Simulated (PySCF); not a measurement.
# O2Zr: levels of theory, part 3 of 4

Aim: for O2Zr, compare levels of theory; the runs are relaxation and vibrations and intensities.

PySCF 2.14.0; relaxation, HF, def2-tzvpd, and further levels as typed in the inputs. Earlier steps stand in the parts before.

**4. Relaxation: relaxation, pbe, def2-tzvpd**

The input, run.py:

```python
from pyscf import gto, dft
from pyscf.geomopt.geometric_solver import optimize
mol = gto.M(atom="mol.xyz", basis="def2-tzvpd", verbose=4)
mol.set(ecp='def2-tzvpd').build()
mf = dft.RKS(mol, xc="pbe").density_fit().run(conv_tol=1e-9)
m = optimize(mf, maxsteps=60)
print("optimised structure (A):")
for k in range(m.natm): print(m.atom_symbol(k), *(f"{x:.8f}" for x in m.atom_coords(unit="A")[k]))
```

Run with:

```console
python run.py
```

Log:

```text
[INPUT] num. atoms = 3
[INPUT] num. electrons = 56
[INPUT] charge = 0
[INPUT] spin (= nelec alpha-beta = 2S) = 0
[INPUT] symmetry False subgroup None
[INPUT] Mole.unit = angstrom
[INPUT] Symbol           X                Y                Z      unit          X                Y                Z       unit  Magmom
[INPUT]  1 Zr     0.000000000000   0.000000000000   0.000000000000 AA    0.000000000000   0.000000000000   0.000000000000 Bohr   0.0
[INPUT]  2 O      1.420000000000   0.000000000000   1.050000000000 AA    2.683411096882   0.000000000000   1.984212430793 Bohr   0.0
[INPUT]  3 O     -1.420000000000   0.000000000000   1.050000000000 AA   -2.683411096882   0.000000000000   1.984212430793 Bohr   0.0

nuclear repulsion = 203.694993746514
number of shells = 42
number of NR pGTOs = 170
number of NR cGTOs = 120
basis = def2-tzvpd
ecp = {}

WARN: ECP not specified. The basis set def2-tzvpd include an ECP. Recommended ECP: def2-TZVPD.

******** <class 'pyscf.df.df_jk.DFRKS'> ********
method = DFRKS
initial guess = minao
damping factor = 0
level_shift factor = 0
DIIS = <class 'pyscf.scf.diis.CDIIS'>
diis_start_cycle = 1
diis_space = 8
diis_damp = 0
SCF conv_tol = 1e-09
SCF conv_tol_grad = None
SCF max_cycles = 50
direct_scf = False
XC library pyscf.dft.libxc version 7.0.0
    S. Lehtola, C. Steigemann, M. J.T. Oliveira, and M. A.L. Marques.,  SoftwareX 7, 1–5 (2018)
XC functionals = pbe
    J. P. Perdew, K. Burke, and M. Ernzerhof.,  Phys. Rev. Lett. 77, 3865 (1996)
    J. P. Perdew, K. Burke, and M. Ernzerhof.,  Phys. Rev. Lett. 78, 1396 (1997)
    J. P. Perdew, K. Burke, and M. Ernzerhof.,  Phys. Rev. Lett. 77, 3865 (1996)
    J. P. Perdew, K. Burke, and M. Ernzerhof.,  Phys. Rev. Lett. 78, 1396 (1997)
radial grids:
    Treutler-Ahlrichs [JCP 102, 346 (1995); DOI:10.1063/1.469408] (M4) radial grids

becke partition: Becke, JCP 88, 2547 (1988); DOI:10.1063/1.454033
pruning grids: <function nwchem_prune at 0x72d5d1365bc0>
grids dens level: 3
symmetrized grids: False
atomic radii adjust function: <function treutler_atomic_radii_adjust at 0x72d5d13668e0>
small_rho_cutoff = 0
Set gradient conv threshold to 3.16228e-05
Initial guess from minao.
tot grids = 50560
init E= -192.102401811504
  HOMO = -0.619916002307164  LUMO = -0.460537187095336  gap/eV = 4.33692
cycle= 1 E= -197.162603488248  delta_E= -5.06  |g|= 1.19  |ddm|= 5.13
  HOMO = -0.0260229094033335  LUMO = -0.00982788838290095  gap/eV = 0.44069
cycle= 2 E= -194.427299876619  delta_E= 2.74  |g|= 3.41  |ddm|= 3.42
  HOMO = -0.271581724215569  LUMO = -0.0824792694581795  gap/eV = 5.14574
cycle= 3 E= -197.016135773693  delta_E= -2.59  |g|= 1.39  |ddm|= 3.11
  HOMO = -0.242356356510466  LUMO = -0.144992525436827  gap/eV = 2.64940
cycle= 4 E= -197.488980597866  delta_E= -0.473  |g|= 0.132  |ddm|= 0.835
  HOMO = -0.196462467025725  LUMO = -0.136058864685427  gap/eV = 1.64367
cycle= 5 E= -197.491710115921  delta_E= -0.00273  |g|= 0.116  |ddm|= 0.251
  HOMO = -0.192964108206056  LUMO = -0.13091226903472  gap/eV = 1.68852
cycle= 6 E= -197.49443306477  delta_E= -0.00272  |g|= 0.0444  |ddm|= 0.06
  HOMO = -0.196334296728526  LUMO = -0.132020357534337  gap/eV = 1.75007
cycle= 7 E= -197.494784903805  delta_E= -0.000352  |g|= 0.0148  |ddm|= 0.0189
  HOMO = -0.197232451061456  LUMO = -0.132091743781732  gap/eV = 1.77257
cycle= 8 E= -197.494827113597  delta_E= -4.22e-05  |g|= 0.00297  |ddm|= 0.00629
  HOMO = -0.197290827641673  LUMO = -0.131979188309707  gap/eV = 1.77722
cycle= 9 E= -197.494829051242  delta_E= -1.94e-06  |g|= 0.00016  |ddm|= 0.0018
  HOMO = -0.197294106889593  LUMO = -0.131988359346895  gap/eV = 1.77706
cycle= 10 E= -197.494829058106  delta_E= -6.86e-09  |g|= 1.83e-05  |ddm|= 0.000125
  HOMO = -0.197291788045391  LUMO = -0.131987502361778  gap/eV = 1.77702
cycle= 11 E= -197.494829058174  delta_E= -6.83e-11  |g|= 4.36e-06  |ddm|= 1.88e-05
  HOMO = -0.197291951729397  LUMO = -0.131986609776895  gap/eV = 1.77705
Extra cycle  E= -197.494829058104  delta_E= 7.08e-11  |g|= 1.92e-05  |ddm|= 1.17e-05
converged SCF energy = -197.494829058104
Create scanner for <class 'pyscf.df.grad.rks.Gradients'>
Create scanner for <class 'pyscf.df.df_jk.DFRKS'>

Geometry optimization cycle 1
Cartesian coordinates (Angstrom)
 Atom        New coordinates             dX        dY        dZ
  Zr   0.000000   0.000000   0.000000    0.000000  0.000000  0.000000
   O   1.420000   0.000000   1.050000    0.000000  0.000000  0.000000
   O  -1.420000   0.000000   1.050000    0.000000  0.000000  0.000000

WARN: Mole.unit (angstrom) is changed to Bohr

New geometry
   1 Zr     0.000000000000   0.000000000000   0.000000000000 AA    0.000000000000   0.000000000000   0.000000000000 Bohr
   2 O      1.420000000000   0.000000000000   1.050000000000 AA    2.683411096882   0.000000000000   1.984212430793 Bohr
   3 O     -1.420000000000   0.000000000000   1.050000000000 AA   -2.683411096882   0.000000000000   1.984212430793 Bohr

******** <class 'pyscf.scf.hf.DFRKS_Scanner'> ********
method = DFRKS_Scanner
initial guess = minao
damping factor = 0
level_shift factor = 0
DIIS = <class 'pyscf.scf.diis.CDIIS'>
diis_start_cycle = 1
diis_space = 8
diis_damp = 0
SCF conv_tol = 1e-09
SCF conv_tol_grad = None
SCF max_cycles = 50
direct_scf = False
XC library pyscf.dft.libxc version 7.0.0
    S. Lehtola, C. Steigemann, M. J.T. Oliveira, and M. A.L. Marques.,  SoftwareX 7, 1–5 (2018)
XC functionals = pbe
    J. P. Perdew, K. Burke, and M. Ernzerhof.,  Phys. Rev. Lett. 77, 3865 (1996)
    J. P. Perdew, K. Burke, and M. Ernzerhof.,  Phys. Rev. Lett. 78, 1396 (1997)
    J. P. Perdew, K. Burke, and M. Ernzerhof.,  Phys. Rev. Lett. 77, 3865 (1996)
    J. P. Perdew, K. Burke, and M. Ernzerhof.,  Phys. Rev. Lett. 78, 1396 (1997)
radial grids:
    Treutler-Ahlrichs [JCP 102, 346 (1995); DOI:10.1063/1.469408] (M4) radial grids

becke partition: Becke, JCP 88, 2547 (1988); DOI:10.1063/1.454033
pruning grids: <function nwchem_prune at 0x72d5d1365bc0>
grids dens level: 3
symmetrized grids: False
atomic radii adjust function: <function treutler_atomic_radii_adjust at 0x72d5d13668e0>
small_rho_cutoff = 0
Set gradient conv threshold to 3.16228e-05
tot grids = 50560
init E= -197.494829058104
  HOMO = -0.197288296606846  LUMO = -0.13198865366957  gap/eV = 1.77689
cycle= 1 E= -197.494829056403  delta_E= 1.7e-09  |g|= 9.41e-05  |ddm|= 5.55e-05
  HOMO = -0.19730839211292  LUMO = -0.131980082850827  gap/eV = 1.77767
cycle= 2 E= -197.494829016027  delta_E= 4.04e-08  |g|= 0.00046  |ddm|= 0.00027
  HOMO = -0.197291313334041  LUMO = -0.131986922698776  gap/eV = 1.77702
cycle= 3 E= -197.494829058178  delta_E= -4.22e-08  |g|= 2.06e-06  |ddm|= 0.000223
  HOMO = -0.197291515373621  LUMO = -0.131987073507712  gap/eV = 1.77702
cycle= 4 E= -197.49482905818  delta_E= -1.25e-12  |g|= 8.05e-08  |ddm|= 1.62e-06
  HOMO = -0.197291509222808  LUMO = -0.131987074428384  gap/eV = 1.77702
Extra cycle  E= -197.49482905818  delta_E=    0  |g|= 7.46e-08  |ddm|= 9.28e-08
converged SCF energy = -197.49482905818

******** <class 'pyscf.grad.rhf.Gradients_Scanner'> for <class 'pyscf.scf.hf.DFRKS_Scanner'> ********
unit = Eh/Bohr
grid_response = False
--------------- DFRKS_Scanner gradients ---------------
         x                y                z
0 Zr     0.0000000013    -0.0000000000     0.0192581032
1 O    -0.0112736984     0.0000000000    -0.0097477959
2 O     0.0112736970     0.0000000000    -0.0097477946
----------------------------------------------
cycle 1: E = -197.494829058  dE = -197.495  norm(grad) = 0.0285501

Geometry optimization cycle 2
Cartesian coordinates (Angstrom)
 Atom        New coordinates             dX        dY        dZ
  Zr   0.000000  -0.000000  -0.015061    0.000000 -0.000000 -0.015061
   O   1.434085  -0.000000   1.061301    0.014085 -0.000000  0.011301
   O  -1.434085  -0.000000   1.061301   -0.014085 -0.000000  0.011301
New geometry
   1 Zr     0.000000000978  -0.000000000000  -0.015060932091 AA    0.000000001848  -0.000000000000  -0.028461036833 Bohr
   2 O      1.434084579944  -0.000000000000   1.061300657472 AA    2.710027095555  -0.000000000000   2.005567578442 Bohr
   3 O     -1.434084580913  -0.000000000000   1.061300648325 AA   -2.710027097387  -0.000000000000   2.005567561158 Bohr

******** <class 'pyscf.scf.hf.DFRKS_Scanner'> ********
method = DFRKS_Scanner
initial guess = minao
damping factor = 0
level_shift factor = 0
DIIS = <class 'pyscf.scf.diis.CDIIS'>
diis_start_cycle = 1
diis_space = 8
diis_damp = 0
SCF conv_tol = 1e-09
SCF conv_tol_grad = None
SCF max_cycles = 50
direct_scf = False
XC library pyscf.dft.libxc version 7.0.0
    S. Lehtola, C. Steigemann, M. J.T. Oliveira, and M. A.L. Marques.,  SoftwareX 7, 1–5 (2018)
XC functionals = pbe
    J. P. Perdew, K. Burke, and M. Ernzerhof.,  Phys. Rev. Lett. 77, 3865 (1996)
    J. P. Perdew, K. Burke, and M. Ernzerhof.,  Phys. Rev. Lett. 78, 1396 (1997)
    J. P. Perdew, K. Burke, and M. Ernzerhof.,  Phys. Rev. Lett. 77, 3865 (1996)
    J. P. Perdew, K. Burke, and M. Ernzerhof.,  Phys. Rev. Lett. 78, 1396 (1997)
radial grids:
    Treutler-Ahlrichs [JCP 102, 346 (1995); DOI:10.1063/1.469408] (M4) radial grids

becke partition: Becke, JCP 88, 2547 (1988); DOI:10.1063/1.454033
pruning grids: <function nwchem_prune at 0x72d5d1365bc0>
grids dens level: 3
symmetrized grids: False
atomic radii adjust function: <function treutler_atomic_radii_adjust at 0x72d5d13668e0>
small_rho_cutoff = 0
Set gradient conv threshold to 3.16228e-05
tot grids = 50560
init E= -197.478281830397
  HOMO = -0.200825551939921  LUMO = -0.137203639556176  gap/eV = 1.73124
cycle= 1 E= -197.495021799731  delta_E= -0.0167  |g|= 0.0226  |ddm|= 0.0594
  HOMO = -0.19631677589101  LUMO = -0.136058113132972  gap/eV = 1.63972
cycle= 2 E= -197.494778352049  delta_E= 0.000243  |g|= 0.0399  |ddm|= 0.0387
  HOMO = -0.199125093726913  LUMO = -0.134721158917554  gap/eV = 1.75252
cycle= 3 E= -197.494825219168  delta_E= -4.69e-05  |g|= 0.0395  |ddm|= 0.0391
  HOMO = -0.197718367313737  LUMO = -0.135150310628134  gap/eV = 1.70256
cycle= 4 E= -197.495124315936  delta_E= -0.000299  |g|= 0.00174  |ddm|= 0.0186
  HOMO = -0.197673147972367  LUMO = -0.135108305854427  gap/eV = 1.70248
cycle= 5 E= -197.495124947557  delta_E= -6.32e-07  |g|= 0.000301  |ddm|= 0.00157
  HOMO = -0.197730429146926  LUMO = -0.135153213417851  gap/eV = 1.70281
cycle= 6 E= -197.495124970016  delta_E= -2.25e-08  |g|= 0.000117  |ddm|= 0.000306
  HOMO = -0.197729272113076  LUMO = -0.135147788215512  gap/eV = 1.70293
cycle= 7 E= -197.49512497338  delta_E= -3.36e-09  |g|= 7.25e-06  |ddm|= 7.16e-05
  HOMO = -0.197729568055607  LUMO = -0.135147683296097  gap/eV = 1.70294
cycle= 8 E= -197.49512497339  delta_E= -9.66e-12  |g|= 3.47e-06  |ddm|= 6.12e-06
  HOMO = -0.197729193009156  LUMO = -0.135147680303856  gap/eV = 1.70293
Extra cycle  E= -197.495124973339  delta_E= 5.08e-11  |g|= 1.62e-05  |ddm|= 1.01e-05
converged SCF energy = -197.495124973339

******** <class 'pyscf.grad.rhf.Gradients_Scanner'> for <class 'pyscf.scf.hf.DFRKS_Scanner'> ********
unit = Eh/Bohr
grid_response = False
--------------- DFRKS_Scanner gradients ---------------
         x                y                z
0 Zr     0.0000010300     0.0000000000    -0.0116309423
1 O     0.0059796921    -0.0000000000     0.0056876617
2 O    -0.0059807223    -0.0000000000     0.0056886797
----------------------------------------------
cycle 2: E = -197.495124973  dE = -0.000295915  norm(grad) = 0.0164777

Geometry optimization cycle 3
Cartesian coordinates (Angstrom)
 Atom        New coordinates             dX        dY        dZ
  Zr   0.000001  -0.000000  -0.005323    0.000001  0.000000  0.009738
   O   1.431188  -0.000000   1.059021   -0.002897  0.000000 -0.002280
   O  -1.431188   0.000000   1.059016    0.002896  0.000000 -0.002284
New geometry
   1 Zr     0.000000507565  -0.000000000000  -0.005322960692 AA    0.000000959159  -0.000000000000  -0.010058937879 Bohr
   2 O      1.431187906238  -0.000000000000   1.059021035579 AA    2.704553175579  -0.000000000000   2.001259717398 Bohr
   3 O     -1.431188409971   0.000000000000   1.059016352889 AA   -2.704554127497   0.000000000000   2.001250868396 Bohr

******** <class 'pyscf.scf.hf.DFRKS_Scanner'> ********
method = DFRKS_Scanner
initial guess = minao
damping factor = 0
level_shift factor = 0
DIIS = <class 'pyscf.scf.diis.CDIIS'>
diis_start_cycle = 1
diis_space = 8
diis_damp = 0
SCF conv_tol = 1e-09
SCF conv_tol_grad = None
SCF max_cycles = 50
direct_scf = False
XC library pyscf.dft.libxc version 7.0.0
    S. Lehtola, C. Steigemann, M. J.T. Oliveira, and M. A.L. Marques.,  SoftwareX 7, 1–5 (2018)
XC functionals = pbe
    J. P. Perdew, K. Burke, and M. Ernzerhof.,  Phys. Rev. Lett. 77, 3865 (1996)
    J. P. Perdew, K. Burke, and M. Ernzerhof.,  Phys. Rev. Lett. 78, 1396 (1997)
    J. P. Perdew, K. Burke, and M. Ernzerhof.,  Phys. Rev. Lett. 77, 3865 (1996)
    J. P. Perdew, K. Burke, and M. Ernzerhof.,  Phys. Rev. Lett. 78, 1396 (1997)
radial grids:
    Treutler-Ahlrichs [JCP 102, 346 (1995); DOI:10.1063/1.469408] (M4) radial grids

becke partition: Becke, JCP 88, 2547 (1988); DOI:10.1063/1.454033
pruning grids: <function nwchem_prune at 0x72d5d1365bc0>
grids dens level: 3
symmetrized grids: False
atomic radii adjust function: <function treutler_atomic_radii_adjust at 0x72d5d13668e0>
small_rho_cutoff = 0
Set gradient conv threshold to 3.16228e-05
tot grids = 50560
init E= -197.501608396299
  HOMO = -0.196574665806889  LUMO = -0.133178864320168  gap/eV = 1.72509
cycle= 1 E= -197.495290805202  delta_E= 0.00632  |g|= 0.00719  |ddm|= 0.0247
  HOMO = -0.197650767571108  LUMO = -0.133998087044183  gap/eV = 1.73208
cycle= 2 E= -197.495292155806  delta_E= -1.35e-06  |g|= 0.00669  |ddm|= 0.0086
  HOMO = -0.197757185199251  LUMO = -0.134013555554041  gap/eV = 1.73455
cycle= 3 E= -197.495297801249  delta_E= -5.65e-06  |g|= 0.00353  |ddm|= 0.00424
  HOMO = -0.197606524870775  LUMO = -0.134088531514507  gap/eV = 1.72841
cycle= 4 E= -197.495300076592  delta_E= -2.28e-06  |g|= 0.00119  |ddm|= 0.00229
  HOMO = -0.197674159631255  LUMO = -0.13407643541327  gap/eV = 1.73058
cycle= 5 E= -197.495300356656  delta_E= -2.8e-07  |g|= 0.000122  |ddm|= 0.000722
  HOMO = -0.197654666917433  LUMO = -0.134063277892881  gap/eV = 1.73041
cycle= 6 E= -197.495300355643  delta_E= 1.01e-09  |g|= 0.000154  |ddm|= 0.000144
  HOMO = -0.197653917104926  LUMO = -0.134061550223457  gap/eV = 1.73044
cycle= 7 E= -197.495300359998  delta_E= -4.35e-09  |g|= 4.37e-05  |ddm|= 9.59e-05
  HOMO = -0.197654763555434  LUMO = -0.134063408095397  gap/eV = 1.73041
cycle= 8 E= -197.495300360436  delta_E= -4.38e-10  |g|= 1.17e-06  |ddm|= 2.59e-05
  HOMO = -0.197654633508485  LUMO = -0.134063312543056  gap/eV = 1.73041
Extra cycle  E= -197.495300360436  delta_E= 1.14e-13  |g|= 1.44e-06  |ddm|= 1.74e-06
converged SCF energy = -197.495300360436

******** <class 'pyscf.grad.rhf.Gradients_Scanner'> for <class 'pyscf.scf.hf.DFRKS_Scanner'> ********
unit = Eh/Bohr
grid_response = False
--------------- DFRKS_Scanner gradients ---------------
         x                y                z
0 Zr    -0.0000007509    -0.0000000000    -0.0005248669
1 O     0.0002810598     0.0000000000     0.0001412239
2 O    -0.0002803062     0.0000000000     0.0001406864
----------------------------------------------
cycle 3: E = -197.49530036  dE = -0.000175387  norm(grad) = 0.000687596

Geometry optimization cycle 4
Cartesian coordinates (Angstrom)
 Atom        New coordinates             dX        dY        dZ
  Zr   0.000001  -0.000000  -0.002502    0.000001  0.000000  0.002821
   O   1.430789  -0.000000   1.061589   -0.000399 -0.000000  0.002568
   O  -1.430790   0.000000   1.061585    0.000398  0.000000  0.002568
New geometry
   1 Zr     0.000001251103  -0.000000000000  -0.002501680340 AA    0.000002364241  -0.000000000000  -0.004727490694 Bohr
   2 O      1.430788744753  -0.000000000000   1.061589320207 AA    2.703798869693  -0.000000000000   2.006113071955 Bohr
   3 O     -1.430790083227   0.000000000000   1.061584546134 AA   -2.703801399044   0.000000000000   2.006104050263 Bohr

******** <class 'pyscf.scf.hf.DFRKS_Scanner'> ********
method = DFRKS_Scanner
initial guess = minao
damping factor = 0
level_shift factor = 0
DIIS = <class 'pyscf.scf.diis.CDIIS'>
diis_start_cycle = 1
diis_space = 8
diis_damp = 0
SCF conv_tol = 1e-09
SCF conv_tol_grad = None
SCF max_cycles = 50
direct_scf = False
XC library pyscf.dft.libxc version 7.0.0
    S. Lehtola, C. Steigemann, M. J.T. Oliveira, and M. A.L. Marques.,  SoftwareX 7, 1–5 (2018)
XC functionals = pbe
    J. P. Perdew, K. Burke, and M. Ernzerhof.,  Phys. Rev. Lett. 77, 3865 (1996)
    J. P. Perdew, K. Burke, and M. Ernzerhof.,  Phys. Rev. Lett. 78, 1396 (1997)
    J. P. Perdew, K. Burke, and M. Ernzerhof.,  Phys. Rev. Lett. 77, 3865 (1996)
    J. P. Perdew, K. Burke, and M. Ernzerhof.,  Phys. Rev. Lett. 78, 1396 (1997)
radial grids:
    Treutler-Ahlrichs [JCP 102, 346 (1995); DOI:10.1063/1.469408] (M4) radial grids

becke partition: Becke, JCP 88, 2547 (1988); DOI:10.1063/1.454033
pruning grids: <function nwchem_prune at 0x72d5d1365bc0>
grids dens level: 3
symmetrized grids: False
atomic radii adjust function: <function treutler_atomic_radii_adjust at 0x72d5d13668e0>
small_rho_cutoff = 0
Set gradient conv threshold to 3.16228e-05
tot grids = 50560
init E= -197.495597171053
  HOMO = -0.197581499232005  LUMO = -0.133974989224065  gap/eV = 1.73082
cycle= 1 E= -197.4953009132  delta_E= 0.000296  |g|= 0.000487  |ddm|= 0.000925
  HOMO = -0.197700021919328  LUMO = -0.133980837152549  gap/eV = 1.73389
cycle= 2 E= -197.495300543799  delta_E= 3.69e-07  |g|= 0.00141  |ddm|= 0.00109
  HOMO = -0.197628217443466  LUMO = -0.134010756021489  gap/eV = 1.73112
cycle= 3 E= -197.495300908353  delta_E= -3.65e-07  |g|= 0.000552  |ddm|= 0.000942
  HOMO = -0.197643453514495  LUMO = -0.134006852470836  gap/eV = 1.73164
cycle= 4 E= -197.495300964162  delta_E= -5.58e-08  |g|= 3.29e-05  |ddm|= 0.000254
  HOMO = -0.197644593093191  LUMO = -0.13400816575783  gap/eV = 1.73164
cycle= 5 E= -197.49530096439  delta_E= -2.28e-10  |g|= 8.92e-06  |ddm|= 3.1e-05
  HOMO = -0.197642996729236  LUMO = -0.134006553785614  gap/eV = 1.73164
Extra cycle  E= -197.49530096416  delta_E= 2.3e-10  |g|= 3.44e-05  |ddm|= 2.37e-05
converged SCF energy = -197.49530096416

******** <class 'pyscf.grad.rhf.Gradients_Scanner'> for <class 'pyscf.scf.hf.DFRKS_Scanner'> ********
unit = Eh/Bohr
grid_response = False
--------------- DFRKS_Scanner gradients ---------------
         x                y                z
0 Zr    -0.0000019782     0.0000000000    -0.0000439506
1 O    -0.0000202225    -0.0000000000    -0.0000986008
2 O     0.0000222045    -0.0000000000    -0.0001005507
----------------------------------------------
cycle 4: E = -197.495300964  dE = -6.03724e-07  norm(grad) = 0.000150566
optimised structure (A):
Zr 0.00000125 -0.00000000 -0.00250168
O 1.43078874 -0.00000000 1.06158932
O -1.43079008 0.00000000 1.06158455
```

Run time: 20 s. Hardware: 2 threads of Intel Xeon Platinum 8488C (Sapphire Rapids), shared host.

(Part 3 of 4 ends here.)
